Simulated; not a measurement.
# Mn: one candidate structure, part 3 of 3

Aim: relax Mn from this start, structure listed in a database for this formula (P6_3/mmc, No. 194), and see where it ends.

DFT r2SCAN, scalar-relativistic, plane waves, PAW. The steps go on from the part before.

## 4. Relaxing cell and atoms

The input, input.yaml:

```yaml
crystal:
  lattice:
    - [2.4548494734, 0.0, 0.0]
    - [-1.2274247367, 2.1259620064, 0.0]
    - [0.0, 0.0, 3.9924678965]
  atoms:
    - { symbol: Mn, position: [0.6666666667, 0.3333333333, 0.75], spin: 0.15 }
    - { symbol: Mn, position: [0.3333333333, 0.6666666667, 0.25], spin: 0.15 }
basis:
  ecutwfc: 500
kpoints:
  mp_grid: { grid: [21, 21, 10] }
hamiltonian:
  xc: r2scan
scf:
  occupations: { method: gaussian, width: 0.1 }
output:
  forces: true
  stress: true
  eigenvalues: true
  populations: true
magnetization:
  spin_polarized: true
relax:
  adjacent_minimum: "off"
  f_tol: 0.01
  max_steps: 80
  cell: { stress_tol: 0.05 }
```

The log of the run, cut to the lines that bear on the results:

```text
Warning: RAYON_NUM_THREADS=1 ignored (pool sized by the plan → 1); use --threads N
[...]
Pseudopotentials: kind: paw
Pseudopotential: Mn, paw, valence charge 15, recommended cutoff 500 eV (meta_gga), Mn.paw
Functional definition: r2SCAN
[...]
Crystal: 2 atoms, lattice volume = 20.836 Å³
Basis set: ecut = 500 eV, 549 PW (Γ), exchange–correlation on 72×72×120 points (64 copies of the dense FFT grid, shifted against one another)
Bands: 20, of which v1, the nominal top of the filled ones, is band 15 counted from 1 (14 counted from 0)
Symmetry: 24 space group operations
[...]
WARN: the starting moments were not kept: the SCF closed with an absolute magnetisation of 4.0e-5 μB, where they sum to 0.3 μB in size (2 sites). That is at most 0.1 of that sum. Measured as dr2_m measures the in/out step, that magnetisation stands 1.2e-9 eV from none, at or under the [...]
  cell:  # Å, volume = 20.8202 Å³
    - [2.454775510803464, 0.0, 1.1454254476950539e-34]
    - [-1.227387755401732, 2.1258979529437214, -2.9313832911200474e-20]
    - [1.8628736211090304e-34, -5.505015445626574e-20, 3.9896130999850743]
  atoms:
    - { symbol: Mn, position: [0.6666666666666666, 0.3333333333333333, 0.75] }
    - { symbol: Mn, position: [0.3333333333333333, 0.6666666666666666, 0.24999999999999997] }
--- Löwdin populations: 2 sites ---
  site symbol       q [e]    m [muB]
     0     Mn     14.8363     0.0000
     1     Mn     14.8363     0.0000
  spilling = 0.010914 (of n_electrons = 30.000000)
```

It took 99 s on 1 thread of an x86-64 CPU, shared host; peak memory 0.63 GiB.

The steps of the relaxation:

```csv
step,E - E(step 1) (eV/cell),largest force component (eV/Å),pressure (GPa),volume (Å³)
1,0.0000,0.0000,-0.23,20.84
2,0.0000,0.0000,-0.08,20.83
3,0.0000,0.0000,0.00,20.82
4,0.0000,0.0000,0.00,20.82
```

Step 1 is the start. Step 4 repeats the geometry before it on a plane-wave basis chosen anew for that cell, so its energy need not be comparable with the rows above.

|  | before | after | change |
| --- | --- | --- | --- |
| a (Å) | 2.455 | 2.455 | 0.0 % |
| b (Å) | 2.455 | 2.455 | 0.0 % |
| c (Å) | 3.992 | 3.990 | -0.1 % |
| volume (Å³/atom) | 10.42 | 10.41 | -0.1 % |
| shortest distance (Å) | 2.448 | 2.447 | 0.0 % |
| space group (0.01 Å) | P6_3/mmc | P6_3/mmc | same |

Forces and stress were held to the start's 24 operations: a distortion of lower symmetry was not tested.

By site:

| atom | Löwdin electrons |
| --- | --- |
| Mn1 | 14.84 |
| Mn2 | 14.84 |

The Löwdin counts miss 0.33 of the 30 electrons, which the atomic orbitals do not span, so they are no charges.

## 5. Results

This closing draws on all 3 parts. Changes of volume or cell count from the first structure of part 1.

| quantity | value |
| --- | --- |
| cell | a = 2.455 Å, b = 2.455 Å, c = 3.990 Å, α = 90.00°, β = 90.00°, γ = 120.00° |
| space group | P6_3/mmc (No. 194) |
| volume | 10.41 Å³/atom |
| gap on the mesh | none (metal) |

In words: The space group stayed P6_3/mmc, and from the first guess the volume went from 10.75 to 10.41 Å³/atom. Other magnetic orders or occupations could lie lower; they were not searched in full. 
